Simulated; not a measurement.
# TePd: Wannier runs under varied settings, part 2 of 2

Aim: run 4 Wannier inputs for TePd as typed, and read from each log whether it ends well.

Plane waves, PAW; the settings change from run to run, as each input shows; no spin-orbit coupling unless a run is so named. The steps go on from the part before.

## (4) Try 3

Input file input.yaml:

```yaml
crystal:
  lattice:
    - [4.1809370345, 0.0, 0.0]
    - [-2.0904685172, 3.6207976835, 0.0]
    - [0.0, 0.0, 5.7358145685]
  atoms:
    - { symbol: Te, position: [0.3333333333, 0.6666666667, 0.25] }
    - { symbol: Te, position: [0.6666666667, 0.3333333333, 0.75] }
    - { symbol: Pd, position: [0.0, 0.0, 0.0] }
    - { symbol: Pd, position: [0.0, 0.0, 0.5] }
kpoints:
  mp_grid: { grid: [6, 6, 4] }
  band_path:
    path:
      - [[0.0, 0.0, 0.0], [0.5, -1.208277515356e-17, 1.241503093735e-36], [0.3333333333333, 0.3333333333333, 8.27668729157e-37], [0.0, 0.0, 0.0], [-4.708636843132e-53, 2.354318421566e-53, 0.5], [0.5, -1.208277515356e-17, 0.5], [0.3333333333333, 0.3333333333333, 0.5], [-4.708636843132e-53, 2.354318421566e-53, 0.5]]
      - [[0.5, -1.208277515356e-17, 0.5], [0.5, -1.208277515356e-17, 1.241503093735e-36]]
      - [[0.3333333333333, 0.3333333333333, 0.5], [0.3333333333333, 0.3333333333333, 8.27668729157e-37]]
    npoints: 10
hamiltonian:
  xc: pbe
scf:
  occupations: { method: fermi_dirac, width: 0.02 }
  n_extra_bands: 10
output:
  forces: false
  stress: false
  eigenvalues: true
  wannier:
    kmesh: [6, 6, 4]
    projections: [{ species: Pd, l: d, shell: 4 }]
    minimise: true
    write_hr: true
    conv_tol: 1.0e-08
    max_iter: 3000
    disentanglement: { window: [5.27, 24.27], frozen_window: [11.27, 16.27] }
```

On the command line:

```sh
$ dft run input.yaml --threads 4 --pin off --max-ram 3686MiB --backend cpu --events-out ev --progress --plain --runs-dir out
```

The log of the run:

```text
Warning: RAYON_NUM_THREADS=4 ignored (pool sized by the plan → 4); use --threads N
scf.n_extra_bands = 10 over 34 filled bands (N_el = 68.0): the run solves 44 bands
Engine: dft, x86_64-unknown-linux-gnu
Pseudopotentials: kind: paw
Pseudopotential: Te, paw, valence charge 16, recommended cutoff 420 eV (normal), Te.paw
Pseudopotential: Pd, paw, valence charge 18, recommended cutoff 420 eV (normal), Pd.paw
Functional definition: PBE
  parameter kappa = 0.804
  parameter beta = 0.06672455060314922
  exchange = pbe_x(kappa = kappa, mu = beta*pi^2/3)
  correlation = pbe_c(beta = beta)
Crystal: 4 atoms, lattice volume = 86.831 Å³
Basis set: ecut = 420 eV, 1669 PW (Γ)
Bands: 44, of which v1, the nominal top of the filled ones, is band 34 counted from 1 (33 counted from 0)
Symmetry: 24 space group operations
Space group: P63/mmc (ITA 194), of the structure as read, at distance tolerance 4.4e-5 Å
k-points: 21 of 144
Non-local potential: Te, projectors of the file, l = 0: 2, l = 1: 2, l = 2: 2, l = 3: 2
Non-local potential: Pd, projectors of the file, l = 0: 2, l = 1: 2, l = 2: 2, l = 3: 1
PAW form: soft (Blöchl's): semilocal exchange-correlation on the pseudo side does not see the compensation charge
PAW one-centre angular grid: Te, 590 points (default); XC on 64 Gauss nodes
PAW one-centre angular grid: Pd, 590 points (default); XC on 64 Gauss nodes
Initial density: superposition of atomic densities (neutral atoms: chi_scale 0, normalization atom), corrected by the library's trained network
Initial wavefunctions: pseudopotential atomic-orbital guess
Functional: x = pbe(κ = 0.804, μ = 0.2195149727645171), c = pbe(β = 0.06672455060314922)
SCF iter   1: F=—  HF=-27906.977833 eV  |F-HF|=—  |Δ(HF+E_count)|=         —  Δρ=3.37e-3  dr2=9.91e-3  ethr=1.77e-3  ⟨swp⟩=6.9  Hψ=3930  notcnv=0  defer=7
preconditioner: auto → LDOS  [metal: Δε(μ)=0.049 eV  Ē_g=9.916 eV  σ=0.020 eV  W_gap=0.45  n_scr=22 (ndim 8)  ℏωp=22.5 eV  f_vac=0.023  D(μ)=6.98/eV (n_scr^D=96)  β→1.0]
SCF iter   2: F=—  HF=-27906.977508 eV  |F-HF|=—  |Δ(HF+E_count)|=   3.24e-4  Δρ=1.09e-3  dr2=1.86e-3  ethr=1.46e-5  ⟨swp⟩=2.1  Hψ=1562  notcnv=0  defer=78
SCF iter   3: F=—  HF=-27906.977350 eV  |F-HF|=—  |Δ(HF+E_count)|=   1.58e-4  Δρ=9.28e-4  dr2=1.07e-3  ethr=2.74e-6  ⟨swp⟩=2.2  Hψ=1400  notcnv=0  defer=78
SCF iter   4: F=—  HF=-27906.977184 eV  |F-HF|=—  |Δ(HF+E_count)|=   1.66e-4  Δρ=2.92e-4  dr2=8.39e-5  ethr=1.57e-6  ⟨swp⟩=2.0  Hψ=1065  notcnv=0  defer=78
SCF iter   5: F=—  HF=-27906.977153 eV  |F-HF|=—  |Δ(HF+E_count)|=   3.05e-5  Δρ=8.00e-5  dr2=6.17e-6  ethr=1.23e-7  ⟨swp⟩=3.0  Hψ=1570  notcnv=0  defer=78
SCF iter   6: F=—  HF=-27906.977154 eV  |F-HF|=—  |Δ(HF+E_count)|=   8.65e-7  Δρ=1.82e-5  dr2=2.68e-7  ethr=9.08e-9  ⟨swp⟩=2.0  Hψ=1174  notcnv=0  defer=78
SCF iter   7: F=-27906.977154 eV  HF=-27906.977154 eV  |F-HF|=1.22e-9  |Δ(HF+E_count)|=   1.37e-8  Δρ=5.40e-6  dr2=1.60e-8  ethr=1.47e-10  ⟨swp⟩=8.2  Hψ=3478  notcnv=0
SCF 1 converged in 7 iterations: F = -27906.977154 eV  dr2 = 1.60e-8
NSCF: frozen V_eff on 93 k-points
NSCF: frozen V_eff on 25 k-points
the Wannier pass solved 25 of the 144 points of its mesh, and has the states at the others by symmetry: states obtained by the crystal's operations at points that were solved too leave a residual of 5.81e-13 eV (read by the count's bands and the next), within 5.56e-6 eV
NSCF: frozen V_eff on 25 k-points
the Wannier pass solved 25 of the 144 points of its mesh, and has the states at the others by symmetry: states obtained by the crystal's operations at points that were solved too leave a residual of 4.63e-13 eV (read by the count's bands and the next), within 5.56e-6 eV
SCF converged after 7 iterations
Free energy (F): -27906.977154 eV
Harris-Foulkes:  -27906.977154 eV  (|F-HF|=1.22e-9)
Internal energy: -27906.968097 eV  (E = F + TS)
E sigma→0 (E₀):  -27906.972625 eV
Entropy (-TS):   -0.009057 eV (-2.264 meV/atom)
Fermi energy:    14.381199 eV
--- Per-component energies (eV) ---
  E_band       = -849.005335
  E_kinetic    = 1391.740990
  E_local      = -6634.215922  (includes V_loc(G=0)·N_el)
  E_nonlocal   = -184.599563
  E_hartree    = 3316.347658
  E_xc         = -586.734720
  E_vxc        = -632.726758  (∫ρ·V_xc dr)
  E_paw        = -16827.325048  (= ΣΔE_a)
  E_vpaw       = -1421.896442  (= ΣTr[D̂ρ^β])
  E_aug_tail   = 0.000062  (compensation charges beyond the density's cutoff)
  E_ewald      = -8382.181554
  E_smearing   = -0.009057  (= −TS)
  E_closure    = -0.000000  (closes the sum)
  Σ components = -27906.977154   (vs F -27906.977154, Δ=0.00e0)
--- Band table (eV; the first three rows and the last of 21) ---
  k-point 0: bands = ["-70.1461", "-70.1356", "-35.9520", "-35.9116", "-35.9116", "-35.8980", "-35.8980", "-35.8099", "-23.0687", "-23.0687", "-23.0643", "-23.0641", "-23.0633", "-23.0633", "-23.0617", "-23.0617", "-23.0586", "-23.0586", "1.1624", "3.4061", "8.1115", "9.1836", "9.1836", "10.1177", "10.9048", "10.9048", "11.3249", "11.3249", "12.3079", "12.3079", "13.3985", "13.3985", "14.1159", "14.8931", "16.1718", "16.1718", "16.8954", "17.6398", "19.7138", "19.7138", "22.5398", "22.5398", "22.9384", "23.4697"]
  k-point 1: bands = ["-70.1446", "-70.1372", "-35.9313", "-35.9096", "-35.9096", "-35.9000", "-35.9000", "-35.8308", "-23.0676", "-23.0676", "-23.0642", "-23.0641", "-23.0637", "-23.0637", "-23.0616", "-23.0616", "-23.0595", "-23.0595", "1.3917", "2.9049", "8.8919", "9.3928", "9.3928", "10.3465", "10.8208", "10.8208", "11.0529", "11.0529", "11.9290", "11.9290", "13.4256", "13.6748", "14.1860", "14.1860", "15.9580", "15.9580", "17.6152", "18.6378", "19.8390", "19.8390", "21.4811", "21.4811", "22.0421", "22.4588"]
  k-point 2: bands = ["-70.1409", "-70.1409", "-35.9048", "-35.9048", "-35.9048", "-35.9048", "-35.8812", "-35.8812", "-23.0652", "-23.0652", "-23.0652", "-23.0652", "-23.0642", "-23.0642", "-23.0610", "-23.0610", "-23.0610", "-23.0610", "2.0359", "2.0359", "9.9874", "9.9874", "9.9874", "9.9874", "10.2606", "10.2606", "11.4426", "11.4426", "11.4426", "11.4426", "12.6285", "12.6285", "15.2658", "15.2658", "15.2658", "15.2658", "18.8963", "18.8963", "20.3648", "20.3648", "20.3648", "20.3648", "21.2208", "21.2208"]
  k-point 20: bands = ["-70.1408", "-70.1408", "-35.9062", "-35.9062", "-35.9058", "-35.9058", "-35.8811", "-35.8811", "-23.0669", "-23.0669", "-23.0642", "-23.0642", "-23.0615", "-23.0615", "-23.0611", "-23.0611", "-23.0597", "-23.0597", "2.8360", "2.8360", "8.8881", "8.8881", "9.5121", "9.5121", "10.2228", "10.2228", "11.5251", "11.5251", "11.5607", "11.5607", "12.1793", "12.1793", "12.5346", "12.5346", "16.4449", "16.4449", "19.7270", "19.7270", "19.9714", "19.9714", "22.5381", "22.5381", "22.7098", "22.7098"]
Error: a combination of the trial orbitals is all but absent from the optimal subspace at ik = 0: its weight there is 2.2e-15 of the largest combination's or less, which the computation cannot tell from zero, so that the projections give no starting gauge (the trial orbitals are those of output.wannier.projections, and ik = 0 is k-point 1 of the .win and .amn files); move output.wannier.disentanglement.frozen_window, whose bands are always kept in the subspace
```

Wall time 14 s (4 threads of Intel Xeon Platinum 8259CL at 2.50GHz (Skylake/Cascade Lake), shared host); peak memory 0.6 GiB.

Diagnosis: The run stopped with an error. Some combination of the trial orbitals has almost no weight, at one k point, in the states chosen from the window. To mend it, choose trial orbitals that match the bands, or move the windows as the message advises.

## (5) Try 4

Changes to input.yaml since step 4:

```diff
@@ -19,3 +19,3 @@
 hamiltonian:
-  xc: pbe
+  xc: r2scan
 scf:
@@ -34,2 +34,2 @@
     max_iter: 3000
-    disentanglement: { window: [5.27, 24.27], frozen_window: [11.27, 16.27] }
+    disentanglement: { window: [5.14, 24.14], frozen_window: [11.14, 16.14] }
```

On the command line:

```sh
$ dft run input.yaml --threads 4 --pin off --max-ram 3686MiB --backend cpu --events-out ev --progress --plain --runs-dir out
```

The log of the run:

```text
Warning: RAYON_NUM_THREADS=4 ignored (pool sized by the plan → 4); use --threads N
scf.n_extra_bands = 10 over 34 filled bands (N_el = 68.0): the run solves 44 bands
Engine: dft, x86_64-unknown-linux-gnu
Pseudopotentials: kind: paw
Pseudopotential: Te, paw, valence charge 16, recommended cutoff 500 eV (meta_gga), Te.paw
Pseudopotential: Pd, paw, valence charge 18, recommended cutoff 500 eV (meta_gga), Pd.paw
Functional definition: r2SCAN
  parameter k0 = 0.174
  parameter k1 = 0.065
  parameter a1 = 4.9479
  exchange = r2scan_x(k0 = k0, k1 = k1, a1 = a1)
  correlation = r2scan_c
Crystal: 4 atoms, lattice volume = 86.831 Å³
Basis set: ecut = 500 eV, 2223 PW (Γ), exchange–correlation on 128×128×180 points (64 copies of the dense FFT grid, shifted against one another)
Bands: 44, of which v1, the nominal top of the filled ones, is band 34 counted from 1 (33 counted from 0)
Symmetry: 24 space group operations
Space group: P63/mmc (ITA 194), of the structure as read, at distance tolerance 4.4e-5 Å
k-points: 21 of 144
Non-local potential: Te, projectors of the file, l = 0: 2, l = 1: 2, l = 2: 2, l = 3: 2
Non-local potential: Pd, projectors of the file, l = 0: 2, l = 1: 2, l = 2: 2, l = 3: 1
PAW form: soft (Blöchl's): semilocal exchange-correlation on the pseudo side does not see the compensation charge
PAW frozen core: Te, regenerated for the run's functional (the file was generated under x = pbe(κ = 0.804, μ = 0.2195149727645171), c = pbe(β = 0.06672455060314922))
PAW frozen core: Pd, regenerated for the run's functional (the file was generated under x = pbe(κ = 0.804, μ = 0.2195149727645171), c = pbe(β = 0.06672455060314922))
PAW one-centre angular grid: Te, 590 points (default); XC on 160 Gauss nodes
PAW one-centre angular grid: Pd, 590 points (default); XC on 160 Gauss nodes
Initial density: superposition of atomic densities (neutral atoms: chi_scale 0, normalization atom), corrected by the library's trained network
Initial wavefunctions: pseudopotential atomic-orbital guess
Functional: x = r2scan, c = r2scan; τ floored in thin density (d = 2e-4 eV/Å³)
SCF iter   1: F=—  HF=-27962.494109 eV  |F-HF|=—  |Δ(HF+E_count)|=         —  Δρ=9.06e-3  dr2=3.63e-2  dr2_τ=1.80e-2  ethr=1.77e-3  ⟨swp⟩=7.2  Hψ=3977  notcnv=0  defer=6
preconditioner: auto → LDOS  [insulator: Δε(μ)=0.108 eV  Ē_g=10.499 eV  σ=0.020 eV  W_gap=0.65  n_scr=22 (ndim 8)  ℏωp=22.5 eV  f_vac=0.024  D(μ)=5.90/eV (n_scr^D=60)  ε∞_Penn≈5.6  β→1.0]
SCF iter   2: F=—  HF=-27962.525124 eV  |F-HF|=—  |Δ(HF+E_count)|=   3.10e-2  Δρ=1.69e-3  dr2=2.54e-3  dr2_τ=2.31e-4  ethr=5.34e-5  ⟨swp⟩=2.2  Hψ=1563  notcnv=0  defer=83
SCF iter   3: F=—  HF=-27962.526237 eV  |F-HF|=—  |Δ(HF+E_count)|=   1.11e-3  Δρ=9.81e-4  dr2=1.32e-3  dr2_τ=1.36e-5  ethr=3.73e-6  ⟨swp⟩=2.0  Hψ=1302  notcnv=0  defer=83
SCF iter   4: F=—  HF=-27962.526089 eV  |F-HF|=—  |Δ(HF+E_count)|=   1.48e-4  Δρ=3.39e-4  dr2=1.23e-4  dr2_τ=1.37e-5  ethr=1.94e-6  ⟨swp⟩=2.0  Hψ=1054  notcnv=0  defer=83
SCF iter   5: F=—  HF=-27962.526065 eV  |F-HF|=—  |Δ(HF+E_count)|=   2.47e-5  Δρ=1.62e-4  dr2=2.88e-5  dr2_τ=4.96e-7  ethr=1.81e-7  ⟨swp⟩=2.3  Hψ=1307  notcnv=0  defer=83
SCF iter   6: F=—  HF=-27962.526066 eV  |F-HF|=—  |Δ(HF+E_count)|=   1.15e-6  Δρ=3.60e-5  dr2=1.56e-6  dr2_τ=5.01e-8  ethr=4.23e-8  ⟨swp⟩=2.0  Hψ=1102  notcnv=0  defer=83
SCF iter   7: F=-27962.526065 eV  HF=-27962.526065 eV  |F-HF|=2.88e-8  |Δ(HF+E_count)|=   4.56e-7  Δρ=1.23e-5  dr2=7.29e-8  dr2_τ=5.53e-9  ethr=1.47e-10  ⟨swp⟩=7.5  Hψ=4257  notcnv=0
SCF 1 converged in 7 iterations: F = -27962.526065 eV  dr2 = 7.29e-8
NSCF: frozen V_eff on 93 k-points
NSCF: frozen V_eff on 25 k-points
the Wannier pass solved 25 of the 144 points of its mesh, and has the states at the others by symmetry: states obtained by the crystal's operations at points that were solved too leave a residual of 8.63e-13 eV (read by the count's bands and the next), within 5.56e-6 eV
NSCF: frozen V_eff on 25 k-points
the Wannier pass solved 25 of the 144 points of its mesh, and has the states at the others by symmetry: states obtained by the crystal's operations at points that were solved too leave a residual of 9.24e-13 eV (read by the count's bands and the next), within 5.56e-6 eV
SCF converged after 7 iterations
Free energy (F): -27962.526065 eV
Harris-Foulkes:  -27962.526065 eV  (|F-HF|=2.88e-8)
Internal energy: -27962.519019 eV  (E = F + TS)
E sigma→0 (E₀):  -27962.522542 eV
Entropy (-TS):   -0.007046 eV (-1.762 meV/atom)
Fermi energy:    14.282950 eV
--- Per-component energies (eV) ---
  E_band       = -910.306045
  E_kinetic    = 1393.380314
  E_local      = -6641.233468  (includes V_loc(G=0)·N_el)
  E_nonlocal   = -183.553508
  E_hartree    = 3321.780255
  E_xc         = -551.119484
  E_vxc        = -689.150169  (∫ρ·V_xc dr)
  E_paw        = -16919.257247  (= ΣΔE_a)
  E_vpaw       = -1481.373025  (= ΣTr[D̂ρ^β])
  E_aug_tail   = 0.000135  (compensation charges beyond the density's cutoff)
  E_vtau       = 48.073582  (kinetic-family band-sum trace: ∫τ·v_τ [+ j·A + Jᵃ·Aᵃ] dr)
  E_ewald      = -8382.181554
  E_core_change = -0.334462  (= ΣΔE_core)
  E_smearing   = -0.007046  (= −TS)
  E_closure    = -0.000000  (closes the sum)
  Σ components = -27962.526065   (vs F -27962.526065, Δ=0.00e0)
--- Band table (eV; the first three rows and the last of 21) ---
  k-point 0: bands = ["-72.6939", "-72.6827", "-37.6716", "-37.6284", "-37.6284", "-37.6140", "-37.6140", "-37.5232", "-24.1002", "-24.1002", "-24.0928", "-24.0926", "-24.0917", "-24.0917", "-24.0899", "-24.0899", "-24.0889", "-24.0889", "0.5316", "2.9005", "7.7284", "8.7995", "8.7995", "9.8405", "10.6176", "10.6176", "11.0583", "11.0583", "12.0502", "12.0502", "13.1606", "13.1606", "13.8925", "14.7199", "16.0853", "16.0853", "17.1520", "18.1144", "19.9506", "19.9506", "22.8845", "22.8845", "23.4064", "23.9060"]
  k-point 1: bands = ["-72.6922", "-72.6844", "-37.6500", "-37.6263", "-37.6263", "-37.6161", "-37.6161", "-37.5451", "-24.0988", "-24.0988", "-24.0928", "-24.0927", "-24.0927", "-24.0926", "-24.0899", "-24.0899", "-24.0893", "-24.0893", "0.7724", "2.3674", "8.5484", "9.0193", "9.0193", "10.0655", "10.5251", "10.5251", "10.7674", "10.7674", "11.6515", "11.6515", "13.2384", "13.5585", "14.0008", "14.0008", "15.8615", "15.8615", "17.8570", "19.0235", "20.0653", "20.0653", "21.7530", "21.7530", "22.4765", "22.8462"]
  k-point 2: bands = ["-72.6883", "-72.6883", "-37.6212", "-37.6212", "-37.6212", "-37.6212", "-37.5977", "-37.5977", "-24.0956", "-24.0956", "-24.0956", "-24.0956", "-24.0927", "-24.0927", "-24.0897", "-24.0897", "-24.0897", "-24.0897", "1.4498", "1.4498", "9.6450", "9.6450", "9.6450", "9.6450", "9.9626", "9.9626", "11.1607", "11.1607", "11.1607", "11.1607", "12.4850", "12.4850", "15.1363", "15.1363", "15.1363", "15.1363", "19.1837", "19.1837", "20.5916", "20.5916", "20.5916", "20.5916", "21.6098", "21.6098"]
  k-point 20: bands = ["-72.6883", "-72.6883", "-37.6227", "-37.6227", "-37.6223", "-37.6223", "-37.5975", "-37.5975", "-24.0973", "-24.0973", "-24.0952", "-24.0952", "-24.0897", "-24.0897", "-24.0892", "-24.0892", "-24.0886", "-24.0886", "2.2817", "2.2817", "8.5471", "8.5471", "9.2194", "9.2194", "9.8932", "9.8932", "11.2535", "11.2535", "11.2771", "11.2771", "11.9816", "11.9816", "12.2688", "12.2688", "16.3731", "16.3731", "20.0876", "20.0876", "20.2112", "20.2112", "22.8377", "22.8377", "23.0234", "23.0234"]
Error: a combination of the trial orbitals is all but absent from the optimal subspace at ik = 0: its weight there is 2.2e-15 of the largest combination's or less, which the computation cannot tell from zero, so that the projections give no starting gauge (the trial orbitals are those of output.wannier.projections, and ik = 0 is k-point 1 of the .win and .amn files); move output.wannier.disentanglement.frozen_window, whose bands are always kept in the subspace
```

It took 22 s on 4 threads of Intel Xeon Platinum 8259CL at 2.50GHz (Skylake/Cascade Lake), shared host; peak memory 0.79 GiB.

Diagnosis: It ended in an error. Some combination of the trial orbitals has almost no weight, at one k point, in the states chosen from the window. Cure: choose trial orbitals that match the bands, or move the windows as the message advises.

## (6) How the runs ended

This closing draws on all 2 parts.

| try | settings | ended | fault | time |
| --- | --- | --- | --- | --- |
| 1 | PBE, 16 functions, 6×6×4, window -10.73 to 31.27 eV, frozen 8.77 to 16.77 eV | stopped by an error | some combination of the trial orbitals has almost no weight, at one k point, in the states chosen from the window | 19 s |
| 2 | PBE, 16 functions, 6×6×2, window -10.73 to 31.27 eV, frozen 8.77 to 16.77 eV | stopped by an error | some combination of the trial orbitals has almost no weight, at one k point, in the states chosen from the window | 14 s |
| 3 | PBE, 10 functions, 6×6×4, window 5.27 to 24.27 eV, frozen 11.27 to 16.27 eV | stopped by an error | some combination of the trial orbitals has almost no weight, at one k point, in the states chosen from the window | 14 s |
| 4 | r2SCAN, 10 functions, 6×6×4, window 5.14 to 24.14 eV, frozen 11.14 to 16.14 eV | stopped by an error | some combination of the trial orbitals has almost no weight, at one k point, in the states chosen from the window | 22 s |

4 stopped by an error. No run passed without a fault or warning, so no result is quoted.
